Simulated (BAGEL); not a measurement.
**C7H8 (toluene): HF/3-21G (density fitting with cc-pvqz-jkfit)**

What is the energy change on altering one bond length of C7H8 (toluene) at HF/3-21G (density fitting with cc-pvqz-jkfit)? 

The results are computed with BAGEL 1.2.2.

**What was measured.**

NIST CCCBDB quotes, for the gas: dipole moment 0.33 D.

How close the calculation comes is told below.

**1. The molecule**

C7H8 has 15 atoms, charge 0, and is taken as a singlet. SMILES: `Cc1ccccc1`. Geometry: relaxed at PBE0-D4/def2-TZVP.

Bond lengths: C1–C2 1.498 Å, C2–C3 1.392 Å, C3–C4 1.386 Å, C4–C5 1.387 Å, C5–C6 1.387 Å, C2–C7 1.392 Å, C6–C7 1.386 Å, C1–H8 1.092 Å, C1–H9 1.095 Å, C1–H10 1.092 Å, C3–H11 1.085 Å, C4–H12 1.084 Å, C5–H13 1.084 Å, C6–H14 1.084 Å, C7–H15 1.085 Å. Some angles: C1–C2–C3 120.9°, C1–C2–C7 120.9°, C3–C2–C7 118.2°, C2–C3–C4 121.0°, C3–C4–C5 120.2°, C4–C5–C6 119.4°, C5–C6–C7 120.2°, C2–C7–C6 121.0°, C2–C1–H8 111.4°, C2–C1–H9 110.9°.

**2. The energy at HF/3-21G (density fitting with cc-pvqz-jkfit)**

File calc.json:

```json
{ "bagel": [

{
  "title": "molecule",
  "basis": "3-21g",
  "df_basis": "cc-pvqz-jkfit",
  "angstrom": true,
  "geometry": [
    { "atom": "C", "xyz": [      -0.457970,      -0.224990,       2.156180 ] },
    { "atom": "C", "xyz": [      -0.161380,      -0.081260,       0.694530 ] },
    { "atom": "C", "xyz": [       0.613210,      -1.024790,       0.026050 ] },
    { "atom": "C", "xyz": [       0.913760,      -0.878850,      -1.319550 ] },
    { "atom": "C", "xyz": [       0.440750,       0.217790,      -2.024210 ] },
    { "atom": "C", "xyz": [      -0.335760,       1.163480,      -1.371560 ] },
    { "atom": "C", "xyz": [      -0.633070,       1.012320,      -0.025970 ] },
    { "atom": "H", "xyz": [      -0.475390,      -1.273890,       2.457720 ] },
    { "atom": "H", "xyz": [       0.304550,       0.276480,       2.760520 ] },
    { "atom": "H", "xyz": [      -1.421240,       0.219820,       2.412760 ] },
    { "atom": "H", "xyz": [       0.984260,      -1.888440,       0.568920 ] },
    { "atom": "H", "xyz": [       1.517110,      -1.627560,      -1.820660 ] },
    { "atom": "H", "xyz": [       0.671940,       0.332420,      -3.076920 ] },
    { "atom": "H", "xyz": [      -0.715780,       2.022180,      -1.913700 ] },
    { "atom": "H", "xyz": [      -1.244980,       1.755280,       0.475910 ] }
  ]
},

{ "title": "hf" },

{ "title": "print", "file": "orbitals.molden", "orbitals": true }

]}
```

On the command line:

```bash
$ BAGEL_NUM_THREADS=1 BAGEL calc.json > calc.out
```

Standard output:

```text
* using 1 threads per process

  ===============================================================
  ===============================================================

  *** Geometry ***

  { "atom" : "C", "xyz" : [     -0.865438,     -0.425169,      4.074590 ] },
  { "atom" : "C", "xyz" : [     -0.304964,     -0.153559,      1.312471 ] },
  { "atom" : "C", "xyz" : [      1.158799,     -1.936572,      0.049227 ] },
  { "atom" : "C", "xyz" : [      1.726756,     -1.660786,     -2.493588 ] },
  { "atom" : "C", "xyz" : [      0.832897,      0.411563,     -3.825203 ] },
  { "atom" : "C", "xyz" : [     -0.634494,      2.198659,     -2.591873 ] },
  { "atom" : "C", "xyz" : [     -1.196329,      1.913008,     -0.049076 ] },
  { "atom" : "H", "xyz" : [     -0.898357,     -2.407303,      4.644418 ] },
  { "atom" : "H", "xyz" : [      0.575516,      0.522471,      5.216627 ] },
  { "atom" : "H", "xyz" : [     -2.685754,      0.415400,      4.559456 ] },
  { "atom" : "H", "xyz" : [      1.859982,     -3.568634,      1.075103 ] },
  { "atom" : "H", "xyz" : [      2.866922,     -3.075643,     -3.440549 ] },
  { "atom" : "H", "xyz" : [      1.269783,      0.628183,     -5.814536 ] },
  { "atom" : "H", "xyz" : [     -1.352628,      3.821366,     -3.616369 ] },
  { "atom" : "H", "xyz" : [     -2.352671,      3.316998,      0.899340 ] },

  Number of auxiliary basis functions:     1150

  Since a DF basis is specified, we compute 2- and 3-index integrals:
    o Being stored without compression. Storage requirement is 0.057 GB

  Number of basis functions:       79
  Number of electrons      :       50

    * METHOD: MOLECULE                             3.46

  *** RHF ***

  === Nuclear Repulsion ===
   270.3618079966

      * DIIS with orbital gradients will be used.

  === RHF iteration (3-21g) ===
      0       -268.12627060          0.01364693           0.31
      1       -268.23095444          0.00322289           0.28
      2       -268.23847564          0.00108077           0.28
      3       -268.23919556          0.00007230           0.28
      4       -268.23920147          0.00002239           0.28
      5       -268.23920180          0.00000629           0.28
      6       -268.23920186          0.00000267           0.28
      7       -268.23920187          0.00000118           0.28
      8       -268.23920187          0.00000062           0.28
      9       -268.23920187          0.00000018           0.28
     10       -268.23920187          0.00000005           0.28
     11       -268.23920187          0.00000002           0.30
     12       -268.23920187          0.00000000           0.28
    * SCF iteration converged.

    * Permanent dipole moment:
           (    0.016025,     0.005459,    -0.131933) a.u.

    * METHOD: HF                                   4.28

    * METHOD: PRINT                                0.01

  ===============================================================
```

It took 8.1 s on 1 thread of Intel Xeon Platinum 8259CL at 2.50GHz (Skylake/Cascade Lake), shared host; peak memory 0.26 GiB.

**3. The distorted shape at the same level**

File input.json:

```json
{ "bagel" : [

{
  "title" : "molecule",
  "basis" : "3-21g",
  "df_basis" : "cc-pvqz-jkfit",
  "angstrom" : true,
  "geometry" : [
    { "atom" : "C", "xyz" : [       0.697947,      -0.758759,       1.848286 ] },
    { "atom" : "C", "xyz" : [       0.994537,      -0.615029,       0.386636 ] },
    { "atom" : "C", "xyz" : [       1.769127,      -1.558559,      -0.281844 ] },
    { "atom" : "C", "xyz" : [       2.069677,      -1.412619,      -1.627444 ] },
    { "atom" : "C", "xyz" : [       1.596667,      -0.315979,      -2.332104 ] },
    { "atom" : "C", "xyz" : [       0.820157,       0.629711,      -1.679454 ] },
    { "atom" : "C", "xyz" : [       0.522847,       0.478551,      -0.333864 ] },
    { "atom" : "H", "xyz" : [       0.680527,      -1.807659,       2.149826 ] },
    { "atom" : "H", "xyz" : [       1.460467,      -0.257289,       2.452626 ] },
    { "atom" : "H", "xyz" : [      -1.421240,       0.219820,       2.412760 ] },
    { "atom" : "H", "xyz" : [       2.140177,      -2.422209,       0.261026 ] },
    { "atom" : "H", "xyz" : [       2.673027,      -2.161329,      -2.128554 ] },
    { "atom" : "H", "xyz" : [       1.827857,      -0.201349,      -3.384814 ] },
    { "atom" : "H", "xyz" : [       0.440137,       1.488411,      -2.221594 ] },
    { "atom" : "H", "xyz" : [      -0.089063,       1.221511,       0.168016 ] }
  ]
},

{
  "title" : "hf"
},

{
  "title" : "print",
  "file" : "orbitals.molden",
  "orbitals" : true
}

]}
```

On the command line:

```bash
$ BAGEL_NUM_THREADS=1 BAGEL input.json > input.out
```

Standard output:

```text
* using 1 threads per process

  ===============================================================
  ===============================================================

  *** Geometry ***

  { "atom" : "C", "xyz" : [      1.318929,     -1.433847,      3.492754 ] },
  { "atom" : "C", "xyz" : [      1.879403,     -1.162236,      0.730636 ] },
  { "atom" : "C", "xyz" : [      3.343166,     -2.945250,     -0.532608 ] },
  { "atom" : "C", "xyz" : [      3.911123,     -2.669463,     -3.075423 ] },
  { "atom" : "C", "xyz" : [      3.017263,     -0.597114,     -4.407038 ] },
  { "atom" : "C", "xyz" : [      1.549872,      1.189981,     -3.173708 ] },
  { "atom" : "C", "xyz" : [      0.988038,      0.904330,     -0.630912 ] },
  { "atom" : "H", "xyz" : [      1.286010,     -3.415980,      4.062582 ] },
  { "atom" : "H", "xyz" : [      2.759883,     -0.486206,      4.634791 ] },
  { "atom" : "H", "xyz" : [     -2.685754,      0.415400,      4.559456 ] },
  { "atom" : "H", "xyz" : [      4.044348,     -4.577312,      0.493268 ] },
  { "atom" : "H", "xyz" : [      5.051289,     -4.084320,     -4.022384 ] },
  { "atom" : "H", "xyz" : [      3.454149,     -0.380494,     -6.396371 ] },
  { "atom" : "H", "xyz" : [      0.831738,      2.812689,     -4.198204 ] },
  { "atom" : "H", "xyz" : [     -0.168305,      2.308321,      0.317504 ] },

  Number of auxiliary basis functions:     1150

  Since a DF basis is specified, we compute 2- and 3-index integrals:
    o Being stored without compression. Storage requirement is 0.057 GB

  Number of basis functions:       79
  Number of electrons      :       50

    * METHOD: MOLECULE                             2.52

  *** RHF ***

  === Nuclear Repulsion ===
   267.1198651580

      * DIIS with orbital gradients will be used.

  === RHF iteration (3-21g) ===
      0       -267.89425562          0.01382210           0.28
      1       -268.00880843          0.00504063           0.29
      2       -268.02312988          0.00241614           0.27
      3       -268.02683406          0.00063325           0.27
      4       -268.02709892          0.00013791           0.28
      5       -268.02712692          0.00005916           0.28
      6       -268.02713036          0.00003174           0.29
      7       -268.02713182          0.00000993           0.27
      8       -268.02713204          0.00000324           0.29
      9       -268.02713206          0.00000168           0.27
     10       -268.02713207          0.00000070           0.28
     11       -268.02713207          0.00000029           0.28
     12       -268.02713207          0.00000008           0.28
     13       -268.02713207          0.00000004           0.28
     14       -268.02713207          0.00000002           0.28
     15       -268.02713207          0.00000001           0.28
    * SCF iteration converged.

    * Permanent dipole moment:
           (   -0.740316,     0.262302,     0.326433) a.u.

    * METHOD: HF                                   5.05

    * METHOD: PRINT                                0.01

  ===============================================================
```

Run time: 8.1 s. Hardware: 1 thread of Intel Xeon Platinum 8259CL at 2.50GHz (Skylake/Cascade Lake), shared host; peak memory 0.26 GiB.

**4. Outcome**

At HF/3-21G (density fitting with cc-pvqz-jkfit):

| quantity | value |
| --- | --- |
| first shape: total energy | -268.23920 Eh |
| first shape: dipole moment | 0.34 D |
| first shape: HOMO energy | -8.85 eV |
| first shape: LUMO energy | 4.13 eV |
| first shape: HOMO–LUMO gap | 12.98 eV |
| distorted shape: total energy | -268.02713 Eh |
| distorted shape: dipole moment | 2.16 D |
| distorted shape: HOMO energy | -8.33 eV |
| distorted shape: LUMO energy | 0.82 eV |
| distorted shape: HOMO–LUMO gap | 9.15 eV |
| energy change with the C1–H10 bond stretched from 1.092 to 2.401 Å | 5.771 eV |

What this shows: One bond (distorted shape) is far stretched, which a spin-restricted single reference describes badly; a broken-symmetry solution may lie lower. With the C1–H10 bond stretched from 1.092 to 2.401 Å the energy rises by 5.77 eV (557 kJ/mol). The first shape isn't relaxed at this level, so the change isn't measured from a minimum. A restricted reference can't describe the breaking bond well at this length. The measured dipole moment is 0.33 D (NIST CCCBDB); the computed value is within 0.01 D.
